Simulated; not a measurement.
# Ag2O3: Cd on a Ag site, part 2 of 4

Aim: put Cd on a Ag site into a supercell of Ag2O3, relax it, and see where its spin, its levels and any extra charge sit.

DFT PBE, scalar-relativistic, plane waves, PAW. The steps go on from the part before.

### 4 The neutral defect

The input, input.yaml:

```yaml
crystal:
  lattice:
    - [-4.904, 4.904, 4.904]
    - [4.904, -4.904, 4.904]
    - [4.904, 4.904, -4.904]
  atoms:
    - { symbol: Cd, position: [0.2497223477, 0.2489714166, 0.2494470397], spin: 0.2 }
    - { symbol: Ag, position: [0.7497818364, 0.7497811532, 0.249517556] }
    - { symbol: Ag, position: [0.7491681784, 0.2490831803, 0.7489844045] }
    - { symbol: Ag, position: [0.2501190267, 0.750128208, 0.7499884113] }
    - { symbol: Ag, position: [0.7557992909, 0.4911469569, 0.5078291292] }
    - { symbol: Ag, position: [0.2479669803, 0.0030043355, 0.5109518346] }
    - { symbol: Ag, position: [0.2510111601, 0.4962962961, -0.0114831129] }
    - { symbol: Ag, position: [0.7438015682, 0.0081837599, -0.008568245] }
    - { symbol: Ag, position: [0.4919151999, 0.5081435593, 0.755163914] }
    - { symbol: Ag, position: [0.0077177075, -0.0084570291, 0.7431784743] }
    - { symbol: Ag, position: [0.0022566924, 0.5105259522, 0.2480259319] }
    - { symbol: Ag, position: [0.497027115, -0.0124091239, 0.2512256135] }
    - { symbol: Ag, position: [0.5069098123, 0.7551764616, 0.4908512735] }
    - { symbol: Ag, position: [-0.0107598921, 0.2509590804, 0.4964841381] }
    - { symbol: Ag, position: [-0.0078696765, 0.7439397779, 0.0082298417] }
    - { symbol: Ag, position: [0.5109525558, 0.2487839423, 0.0026495051] }
    - { symbol: O, position: [-0.0241404668, 0.1912503594, 0.2475583827], spin: 0.2 }
    - { symbol: O, position: [0.4982028307, 0.6271075603, 0.2337872546] }
    - { symbol: O, position: [0.4980432643, 0.1337866196, 0.7492568929] }
    - { symbol: O, position: [-0.0023236541, 0.6817930917, 0.7626136987] }
    - { symbol: O, position: [0.2508223256, 0.5229023646, 0.3082856867], spin: 0.2 }
    - { symbol: O, position: [0.7506104498, 0.000626749, 0.3646555447] }
    - { symbol: O, position: [0.7374659094, 0.5022665045, 0.8163794178] }
    - { symbol: O, position: [0.266055889, 0.001762679, 0.8718490155] }
    - { symbol: O, position: [0.2485414266, -0.0247869389, 0.1909144791], spin: 0.2 }
    - { symbol: O, position: [0.7494592395, 0.4993127842, 0.1333490507] }
    - { symbol: O, position: [0.7615130307, -0.003721123, 0.681268408] }
    - { symbol: O, position: [0.2339791987, 0.4982950253, 0.6282256719] }
    - { symbol: O, position: [0.3085325154, 0.2518209741, 0.5235436502], spin: 0.2 }
    - { symbol: O, position: [0.8186204091, 0.7367256032, 0.5020378627] }
    - { symbol: O, position: [0.870908564, 0.2654913217, 0.0005508754] }
    - { symbol: O, position: [0.3660914456, 0.7495926099, 0.0007232227] }
    - { symbol: O, position: [0.5237832551, 0.3091379067, 0.2513811414], spin: 0.2 }
    - { symbol: O, position: [0.0015186483, 0.8728184477, 0.2659564429] }
    - { symbol: O, position: [0.0008136707, 0.3630872389, 0.7496014128] }
    - { symbol: O, position: [0.5024993076, 0.8158900188, 0.7368753357] }
    - { symbol: O, position: [0.1900203617, 0.2475537419, -0.0240590173], spin: 0.2 }
    - { symbol: O, position: [0.6837326618, 0.7626494412, -0.0032465965] }
    - { symbol: O, position: [0.6265735466, 0.2323656728, 0.4972740225] }
    - { symbol: O, position: [0.1367484233, 0.7494104542, 0.4983999101] }
magnetization:
  spin_polarized: true
basis:
  ecutwfc: 420
  fft_grid_basis: typed
kpoints:
  mp_grid: { grid: [2, 2, 2] }
hamiltonian:
  xc: pbe
scf:
  occupations: { method: gaussian, width: 0.05 }
output:
  forces: true
  stress: false
  eigenvalues: true
  bader: true
  write_density: true
  volumetric_format: npy
  populations: true
```

Launch:

```bash
$ dft run input.yaml --threads 4 --pin off --max-ram 10240MiB --backend cpu --events-out ev --progress --plain --runs-dir out
```

The program printed:

```text
Warning: RAYON_NUM_THREADS=4 ignored (pool sized by the plan → 4); use --threads N
[... 10 set-up lines as earlier in the session ...]
Crystal: 40 atoms, lattice volume = 471.749 Å³
Basis set: ecut = 420 eV, 9213 PW (Γ), exchange–correlation on 120×120×120 points (8 copies of the dense FFT grid, shifted against one another)
Bands: 271, of which v1, the nominal top of the filled ones, is band 225 counted from 1 (224 counted from 0)
[... 2 set-up lines as earlier in the session ...]
Magnetic group: BNS 1.1 (UNI 1), of the structure as read, at distance tolerance 7.8e-5 Å
k-points: 8
[... 7 set-up lines as earlier in the session ...]
Initial density: superposition of atomic densities (chi_scale 0.1, normalization cell, long waves kept (reshape's long-wave potential 0.13 eV rms))
Starting moments: Σ|m| = 1.4 μB on 7 of 40 sites
[... 2 set-up lines as earlier in the session ...]
SCF iter   1: F=—  HF=-135669.209666 eV  |F-HF|=—  |Δ(HF+E_count)|=         —  Δρ=4.43e-2 (↑4.05e-2 ↓4.43e-2)  dr2=2.88e1  dr2_m=1.57e-1  M=0.137 μB ∫|m|=0.410 μB  β_m=0.30  ethr=3.10e-3  ⟨swp⟩=5.0  Hψ=13419  notcnv=0  defer=105
preconditioner: auto → Resta (q_TF=auto, 2.706 Å⁻¹)  ε∞=7.3  [insulator: Δε(μ)=0.089 eV  Ē_g=12.192 eV  σ=0.050 eV  W_gap=0.53  n_scr=140 (ndim 8)  ℏωp=30.6 eV  f_vac=0.025  D(μ)=9.14/eV (n_scr^D=54)  ε∞_Penn≈7.3]
spin=Collinear: Resta preconditioning applied to the charge; magnetization (m = ρ↑ − ρ↓) channel mixes plain (no charge-response kernel on spin).
SCF iter   2: F=—  HF=-135666.135983 eV  |F-HF|=—  |Δ(HF+E_count)|=    3.07e0  Δρ=2.74e-2 (↑2.71e-2 ↓2.74e-2)  dr2=5.89e0  dr2_m=6.98e-2  M=0.244 μB ∫|m|=0.466 μB  β_m=0.30  ethr=3.10e-3  ⟨swp⟩=2.0  Hψ=7318  notcnv=0  defer=600
preconditioner: auto → Kerker (q_TF=auto, 2.706 Å⁻¹)  [metal: Δε(μ)=0.038 eV  Ē_g=12.153 eV  σ=0.050 eV  W_gap=0.37  n_scr=140 (ndim 8)  ℏωp=30.6 eV  f_vac=0.028  D(μ)=16.14/eV (n_scr^D=134)]
spin=Collinear: Kerker preconditioning applied to the charge; magnetization (m = ρ↑ − ρ↓) channel mixes plain (no charge-response kernel on spin).
SCF iter   3: F=—  HF=-135665.357264 eV  |F-HF|=—  |Δ(HF+E_count)|=   7.79e-1  Δρ=1.70e-2 (↑1.67e-2 ↓1.70e-2)  dr2=2.54e0  dr2_m=4.08e-2  M=0.238 μB ∫|m|=0.413 μB  β_m=0.30  ethr=1.31e-3  ⟨swp⟩=2.1  Hψ=6062  notcnv=0  defer=602
SCF iter   4: F=—  HF=-135664.919249 eV  |F-HF|=—  |Δ(HF+E_count)|=   4.38e-1  Δρ=5.58e-3 (↑5.58e-3 ↓4.18e-3)  dr2=2.30e-1  dr2_m=2.07e-2  M=0.267 μB ∫|m|=0.408 μB  β_m=0.30  ethr=5.66e-4  ⟨swp⟩=2.1  Hψ=7478  notcnv=0  defer=602
SCF iter   5: F=—  HF=-135664.903386 eV  |F-HF|=—  |Δ(HF+E_count)|=   1.59e-2  Δρ=3.34e-3 (↑2.69e-3 ↓3.34e-3)  dr2=1.35e-1  dr2_m=1.43e-2  M=0.228 μB ∫|m|=0.348 μB  β_m=0.30  ethr=5.11e-5  ⟨swp⟩=2.5  Hψ=8748  notcnv=0  defer=590
SCF iter   6: F=—  HF=-135664.901347 eV  |F-HF|=—  |Δ(HF+E_count)|=   2.04e-3  Δρ=2.37e-3 (↑2.37e-3 ↓1.67e-3)  dr2=3.21e-2  dr2_m=8.51e-3  M=0.227 μB ∫|m|=0.328 μB  β_m=0.30  ethr=3.01e-5  ⟨swp⟩=2.0  Hψ=7086  notcnv=0  defer=590
SCF iter   7: F=—  HF=-135664.904354 eV  |F-HF|=—  |Δ(HF+E_count)|=   3.01e-3  Δρ=1.57e-3 (↑1.23e-3 ↓1.57e-3)  dr2=1.15e-2  dr2_m=5.96e-3  M=0.204 μB ∫|m|=0.291 μB  β_m=0.30  ethr=7.16e-6  ⟨swp⟩=2.0  Hψ=7326  notcnv=0  defer=590
Mixer restart at iter 7: flushing history
spin-set hold released at iteration 7 (site moments contracting): the magnetisation degrees of freedom join the quasi-Newton model from the next iteration; the mixer history was flushed
SCF iter   8: F=—  HF=-135664.905448 eV  |F-HF|=—  |Δ(HF+E_count)|=   1.09e-3  Δρ=1.15e-3 (↑1.10e-3 ↓1.15e-3)  dr2=6.48e-3  dr2_m=4.08e-3  M=0.188 μB ∫|m|=0.262 μB  β_m=0.65  ethr=2.55e-6  ⟨swp⟩=1.2  Hψ=3793  notcnv=0  defer=590
SCF iter   9: F=—  HF=-135664.909504 eV  |F-HF|=—  |Δ(HF+E_count)|=   4.06e-3  Δρ=1.10e-3 (↑5.80e-4 ↓1.10e-3)  dr2=2.03e-2  dr2_m=6.68e-4  M=0.123 μB ∫|m|=0.156 μB  β_m=0.54  ethr=1.44e-6  ⟨swp⟩=2.0  Hψ=6699  notcnv=0  defer=590
[... 6 lines left out ...]
SCF iter  16: F=—  HF=-135664.909831 eV  |F-HF|=—  |Δ(HF+E_count)|=   1.21e-6  Δρ=2.46e-5 (↑1.86e-5 ↓2.46e-5)  dr2=7.01e-6  dr2_m=6.61e-7  M=0.008 μB ∫|m|=0.009 μB  β_m=0.86  ethr=2.06e-9  ⟨swp⟩=2.0  Hψ=7164  notcnv=0  defer=590
SCF iter  17: F=—  HF=-135664.909831 eV  |F-HF|=—  |Δ(HF+E_count)|=   2.39e-9  Δρ=1.40e-5 (↑9.78e-6 ↓1.40e-5)  dr2=2.21e-6  dr2_m=2.78e-7  M=0.006 μB ∫|m|=0.006 μB  β_m=0.85  ethr=1.56e-9  ⟨swp⟩=2.0  Hψ=6522  notcnv=0  defer=590
SCF iter  18: F=—  HF=-135664.909831 eV  |F-HF|=—  |Δ(HF+E_count)|=   2.66e-7  Δρ=1.05e-5 (↑8.13e-6 ↓1.05e-5)  dr2=1.65e-6  dr2_m=7.88e-8  M=0.003 μB ∫|m|=0.004 μB  β_m=0.70  ethr=4.93e-10  ⟨swp⟩=2.0  Hψ=6131  notcnv=0  defer=590
SCF iter  19: F=—  HF=-135664.909831 eV  |F-HF|=—  |Δ(HF+E_count)|=   2.76e-8  Δρ=6.92e-6 (↑6.58e-6 ↓6.92e-6)  dr2=9.93e-7  dr2_m=3.41e-8  M=0.002 μB ∫|m|=0.003 μB  β_m=0.58  ethr=3.68e-10  ⟨swp⟩=2.0  Hψ=6056  notcnv=0  defer=590
SCF iter  20: F=—  HF=-135664.909831 eV  |F-HF|=—  |Δ(HF+E_count)|=   4.20e-8  Δρ=2.73e-6 (↑2.25e-6 ↓2.73e-6)  dr2=7.56e-8  dr2_m=1.62e-8  M=0.002 μB ∫|m|=0.002 μB  β_m=0.79  ethr=2.23e-11  ⟨swp⟩=8.4  Hψ=19317  notcnv=0
SCF iter  21: F=—  HF=-135664.909831 eV  |F-HF|=—  |Δ(HF+E_count)|=   2.41e-8  Δρ=2.18e-6 (↑1.84e-6 ↓2.18e-6)  dr2=9.24e-8  dr2_m=6.71e-9  M=0.001 μB ∫|m|=0.001 μB  β_m=0.79  ethr=1.68e-11  ⟨swp⟩=3.0  Hψ=9408  notcnv=0
SCF iter  22: F=—  HF=-135664.909831 eV  |F-HF|=—  |Δ(HF+E_count)|=   7.10e-9  Δρ=1.87e-6 (↑1.65e-6 ↓1.87e-6)  dr2=6.65e-8  dr2_m=3.51e-9  M=0.001 μB ∫|m|=0.001 μB  β_m=0.72  ethr=1.68e-11  ⟨swp⟩=2.8  Hψ=8096  notcnv=0
SCF iter  23: F=—  HF=-135664.909831 eV  |F-HF|=—  |Δ(HF+E_count)|=  6.11e-10  Δρ=1.01e-6 (↑1.01e-6 ↓9.19e-7)  dr2=1.66e-8  dr2_m=1.23e-9  M=0.000 μB ∫|m|=0.000 μB  β_m=0.66  ethr=1.48e-11  ⟨swp⟩=2.0  Hψ=7998  notcnv=0
SCF iter  24: F=—  HF=-135664.909831 eV  |F-HF|=—  |Δ(HF+E_count)|=  3.49e-10  Δρ=7.85e-7 (↑6.30e-7 ↓7.85e-7)  dr2=1.11e-8  dr2_m=6.12e-10  M=0.000 μB ∫|m|=0.000 μB  β_m=0.61  ethr=3.70e-12  ⟨swp⟩=2.0  Hψ=7982  notcnv=0
SCF iter  25: F=-135664.909831 eV  HF=-135664.909831 eV  |F-HF|=1.78e-9  |Δ(HF+E_count)|=    0.00e0  Δρ=4.57e-7 (↑3.15e-7 ↓4.57e-7)  dr2=2.76e-9  dr2_m=2.84e-10  M=0.000 μB ∫|m|=0.000 μB  ethr=2.47e-12  ⟨swp⟩=2.0  Hψ=7995  notcnv=0
SCF 1 converged in 25 iterations: F = -135664.909831 eV  dr2 = 2.76e-9
WARN: the starting moments were not kept: the SCF closed with an absolute magnetisation of 1.6e-4 μB, where they sum to 1.4 μB in size (7 sites). That is at most 0.1 of that sum. Measured as dr2_m measures the in/out step, that magnetisation stands 1.5e-9 eV from none, at or under the dr2_threshold of 1.0e-7 eV: it is no larger than a step whose dr2_m would equal this threshold. The system may hold no moment; this SCF shows only that its start led to no more than that. To try another start: raise the starting moments (crystal.atoms[].spin, magnetization.per_species, magnetization.initial_magnetization, or on a non-collinear deck that types none of these the spinor_matrix: blocks that start its atoms; where the total moment is fixed, keep their sum and leave initial_magnetization as it is; typed ones take the place of any that the run laid by itself, positive ones on a crystal's lanthanoids without a Hubbard term where scf.initial_density.shell_occupations: [] is typed) or, if the notice of its spin-set hold's release reads "site moments contracting" or "site moments show no strong build", lengthen the hold (scf.mixing.spin_hold: { on: { confirm: 4 } }). Each may lead to a state that holds a moment. A second SCF, from the converged charge density, with the starting moments and any scf.initial_density.shell_occupations laid on it anew, would have followed, and was not run: the deck does not ask for one (magnetization.retry_lost_moments is false, the default). To let it run, set magnetization.retry_lost_moments: true and run the deck again, where that key's refused combinations let it; where memory then withholds it, that run's warning says so.
SCF converged after 25 iterations
Magnetization: 0.0001 μB (224.5001 up, 224.4999 down)
Absolute magnetization: 0.0002 μB (∫|ρ↑−ρ↓|, with the PAW one-centre terms)
Spin contamination: 0.0000 ħ² per cell (⟨S²⟩ above its minimum at these occupations)
Per-site moments (μB) at R_I (Å): [(3.2633915058588676e-8, 0.9080843606170729), (4.8124885150786555e-6, 0.8143817921355944), (4.279053182730719e-6, 0.8132580613438327), (4.632101052434621e-6, 0.8142979252375471), (2.591641135472853e-6, 0.8125994083753405), (1.0742981742871312e-6, 0.8073337390368758), (9.167525779838231e-7, 0.8069325010195307), (5.359988105773026e-6, 0.8123961124332376), (4.47293577803802e-6, 0.8122786653208636), (2.9704551945954642e-6, 0.8128779511351041), (1.3831742681344847e-6, 0.806897647376055), (7.436112531888468e-7, 0.8066019804963841), (4.661734955355239e-6, 0.8124550021584114), (1.4550991865858866e-6, 0.8069802168230127), (3.398910472207283e-6, 0.8117754797508512), (6.557101988415987e-7, 0.8068011851829647), (8.02814265799745e-6, 0.8069802168230127), (2.490845791695782e-6, 0.8148705561143809), (2.4893187859920957e-6, 0.8151112870551784), (5.764544072884564e-6, 0.8230643817079454), (7.734075033796438e-6, 0.806897647376055), (2.7092459658561335e-6, 0.815647036332222), (6.615662971120583e-6, 0.8236304579052405), (1.897137460728207e-6, 0.8142979252375471), (4.6294830242318055e-6, 0.8066019804963841), (9.603485083405845e-7, 0.81635603007621), (6.175719293709349e-6, 0.8238181537497917), (2.3387032019376958e-6, 0.8145344134886638), (6.153254955946433e-6, 0.8073337390368758), (5.570135627666792e-6, 0.8231580286674718), (2.5266420401842827e-6, 0.8132580613438327), (1.5316813279695942e-6, 0.815340944810541), (4.388681085915166e-6, 0.8068011851829647), (1.9163776632344206e-6, 0.8143817921355944), (6.63971247071425e-7, 0.8152348847087276), (7.131097842534774e-6, 0.8230295543574205), (5.490608862260671e-6, 0.8069325010195307), (6.805165806335102e-6, 0.8230139630965025), (1.5440094702800786e-6, 0.813622170965351), (1.5880184952536323e-6, 0.814953865287594)]
Free energy (F): -135664.909831 eV
Harris-Foulkes:  -135664.909831 eV  (|F-HF|=1.78e-9)
Internal energy: -135664.882680 eV  (E = F + TS)
E sigma→0 (E₀):  -135664.896255 eV
Entropy (-TS):   -0.027151 eV (-0.679 meV/atom)
Fermi energy:    11.866297 eV
--- Per-component energies (eV) ---
  E_band       = -5046.100189
  E_kinetic    = 12556.311304
  E_local      = -48960.604773  (includes V_loc(G=0)·N_el)
  E_nonlocal   = 2384.717743
  E_hartree    = 21215.692014
  E_xc         = -4706.812551
  E_vxc        = -5988.119065  (∫ρ·V_xc dr)
  E_paw        = -66347.764537  (= ΣΔE_a)
  E_vpaw       = -7469.852590  (= ΣTr[D̂ρ^β])
  E_aug_tail   = 0.062356  (compensation charges beyond the density's cutoff)
  E_ewald      = -51806.484236
  E_smearing   = -0.027151  (= −TS)
  E_closure    = -0.000000  (closes the sum)
  Σ components = -135664.909831   (vs F -135664.909831, Δ=0.00e0)
--- Forces (eV/Å), atoms counted from 1 ---
  atom   1  Cd    -0.00478451     0.00235649     0.00730990
  atom   2  Ag     0.01174588     0.01371495    -0.01014052
  atom   3  Ag    -0.00019535    -0.01186615    -0.00550598
  atom   4  Ag    -0.01456989     0.00396451    -0.01829610
  atom   5  Ag    -0.01784243    -0.01153445     0.00145849
  atom   6  Ag    -0.00916247     0.00279174     0.00401982
  atom   7  Ag    -0.00087768     0.01970453     0.01819103
  atom   8  Ag    -0.01202633     0.03308066    -0.00527647
  atom   9  Ag    -0.01974257     0.02836084    -0.00472099
  atom  10  Ag     0.03392434     0.00059182    -0.00055337
  atom  11  Ag    -0.00748020    -0.00661516     0.02674629
  atom  12  Ag    -0.00787566    -0.02806981     0.00618711
  atom  13  Ag    -0.00669600     0.00115822    -0.02831011
  atom  14  Ag     0.02382822    -0.01122542    -0.01985824
  atom  15  Ag    -0.02249666     0.00280936     0.00008798
  atom  16  Ag     0.00553471     0.00293383    -0.01008195
  atom  17  O     -0.00924355     0.00470383     0.00474820
  atom  18  O     -0.00755811    -0.01016630     0.01814450
  atom  19  O     -0.00853668    -0.00248112     0.04699517
  atom  20  O     -0.01385098     0.01437959     0.00313543
  atom  21  O     -0.02302170     0.01569801    -0.00871104
  atom  22  O     -0.01053038    -0.00491293     0.00661906
  atom  23  O      0.01287173    -0.01502779    -0.01548295
  atom  24  O      0.00208875     0.00584855    -0.01443064
  atom  25  O      0.01874182    -0.00452293     0.02717026
  atom  26  O     -0.00580324     0.00843370    -0.03094680
  atom  27  O     -0.01636474     0.01611260     0.01023084
  atom  28  O      0.01836437    -0.01903566    -0.00078060
  atom  29  O     -0.02278054     0.00574110    -0.00994787
  atom  30  O     -0.00628097     0.00188647     0.00191955
  atom  31  O      0.01611073     0.00695394     0.00402965
  atom  32  O      0.01292775    -0.01591060    -0.01315123
  atom  33  O      0.00743297    -0.00846817    -0.00805219
  atom  34  O     -0.00041652     0.00260685    -0.01810848
  atom  35  O      0.00065334    -0.01428095    -0.00551692
  atom  36  O      0.01742810    -0.01575528     0.02156156
  atom  37  O      0.01089057     0.00249038    -0.00627826
  atom  38  O      0.01167011    -0.02622595    -0.00176084
  atom  39  O      0.02649681     0.01350895     0.02197471
  atom  40  O      0.01742618    -0.00373178     0.00538306
  max |Σ_I F_I| component: 1.07e-6 eV/Å
--- Band table (eV; the first three rows and the last of 16) ---
[... 4 lines left out ...]
--- Löwdin populations: 40 sites ---
  site symbol       q [e]    m [muB]
     0     Cd     18.4648    -0.0000
     1     Ag     17.5046     0.0000
     2     Ag     17.5060     0.0000
     3     Ag     17.5060     0.0000
     4     Ag     17.8380     0.0000
     5     Ag     17.7838     0.0000
     6     Ag     17.7854     0.0000
     7     Ag     17.8343     0.0000
     8     Ag     17.8345     0.0000
     9     Ag     17.8373     0.0000
    10     Ag     17.7849     0.0000
    11     Ag     17.7833     0.0000
    12     Ag     17.8347     0.0000
    13     Ag     17.7843     0.0000
    14     Ag     17.8352     0.0000
    15     Ag     17.7849     0.0000
    16      O      6.8052     0.0000
    17      O      6.7272     0.0000
    18      O      6.7690     0.0000
    19      O      6.7365     0.0000
    20      O      6.8034     0.0000
    21      O      6.7690     0.0000
    22      O      6.7360     0.0000
    23      O      6.7270     0.0000
    24      O      6.8060     0.0000
    25      O      6.7680     0.0000
    26      O      6.7372     0.0000
    27      O      6.7257     0.0000
    28      O      6.8063     0.0000
    29      O      6.7373     0.0000
    30      O      6.7269     0.0000
    31      O      6.7690     0.0000
    32      O      6.8057     0.0000
    33      O      6.7263     0.0000
    34      O      6.7697     0.0000
    35      O      6.7353     0.0000
    36      O      6.8043     0.0000
    37      O      6.7353     0.0000
    38      O      6.7272     0.0000
    39      O      6.7701     0.0000
  spilling = 0.004620 (of n_electrons = 449.000000)
--- Bader charges: 40 sites ---
  site symbol  charge [e]  shift [e]    m [muB]
     0     Cd      1.3534     0.0020     0.0000
     1     Ag      1.3862     0.0028     0.0000
     2     Ag      1.3853     0.0028     0.0000
     3     Ag      1.3851     0.0028     0.0000
     4     Ag      1.0816     0.0028     0.0000
     5     Ag      1.1318     0.0045     0.0000
     6     Ag      1.1301     0.0044     0.0000
     7     Ag      1.0851     0.0030     0.0000
     8     Ag      1.0851     0.0029     0.0000
     9     Ag      1.0826     0.0029     0.0000
    10     Ag      1.1305     0.0044     0.0000
    11     Ag      1.1318     0.0046     0.0000
    12     Ag      1.0848     0.0030     0.0000
    13     Ag      1.1313     0.0045     0.0000
    14     Ag      1.0842     0.0029     0.0000
    15     Ag      1.1303     0.0045     0.0000
    16      O     -0.8159     0.0023     0.0000
    17      O     -0.7592     0.0022     0.0000
    18      O     -0.8000     0.0024     0.0000
    19      O     -0.7587     0.0015     0.0000
    20      O     -0.8140     0.0023     0.0000
    21      O     -0.8006     0.0025     0.0000
    22      O     -0.7583     0.0014     0.0000
    23      O     -0.7588     0.0022     0.0000
    24      O     -0.8167     0.0023     0.0000
    25      O     -0.7994     0.0024     0.0000
    26      O     -0.7592     0.0015     0.0000
    27      O     -0.7575     0.0022     0.0000
    28      O     -0.8170     0.0023     0.0000
    29      O     -0.7590     0.0015     0.0000
    30      O     -0.7590     0.0023     0.0000
    31      O     -0.8001     0.0024     0.0000
    32      O     -0.8162     0.0023     0.0000
    33      O     -0.7582     0.0022     0.0000
    34      O     -0.8007     0.0024     0.0000
    35      O     -0.7576     0.0015     0.0000
    36      O     -0.8149     0.0023     0.0000
    37      O     -0.7573     0.0014     0.0000
    38      O     -0.7594     0.0023     0.0000
    39      O     -0.8013     0.0025     0.0000
  estimated error of the sums over rays = 5.1e-4 e
```

Wall time 3.3 min (4 threads of Arm Neoverse V1, shared host); peak memory 3.2 GiB.

Density of the defect cell less that of the perfect one in a lattice plane of the grid's cell (edges 8.49 and 8.49 Å, at 0.248 of the third edge), which holds Cd and Ag and O.

Ten even steps from ' ' (-7.42 e/Å³) to '@' (7.18 e/Å³):
```
++++++**%%**--========--==++++====::::++####**++
++++++++++++====++++====++++++++======++++++++++
======++++++++++++++++======++++++++++++++++++==
::::====++++++++++++====::--==++++++====++++====
  ..====++++++++++====..  ::==++++++++++++++==..
::====++++++++++++====::::====++++==++++++++==--
====++++++++++++++++========++++++++++++++++++==
++====++++==++++++++++++++++++++++++======++++++
==--========--**%%**++++++++**####++::::====++++
==--======::::**##++++++++++##@@%%::  ..==++****
==========----++++++++++++++**##++::::====++****
++++++++======++++++++++++++++++========++++++++
++++++++++++++++++++++========++++++++++++++++++
======++++++**++++++====::--====++++++++++++++++
::--====++**%%**++====::::--==++++++++++++++==--
::====++++++**++++++======++++++++++++++++++==--
====++++++++++++++++++++++++++++++++++++++++====
++++++++++++======++++++++++++++++========++++++
++++++++++++----==========****++====::--++****++
++++++++%%**::::======--==##**++==..  --%%@@##++
```
Columns run along the first of these edges and rows up along the second, over one cell in 24 and 20 even steps from the bottom left corner. Atoms in the plane (fractional): Cd at (0.25, 0.25), Ag at (0.75, 0.75), Ag at (0.99, 0.50), Ag at (0.51, 0.00), O at (0.31, 0.52), O at (0.87, 0.00), O at (0.19, 0.98), O at (0.63, 0.50).

[end of part 2 of 4]
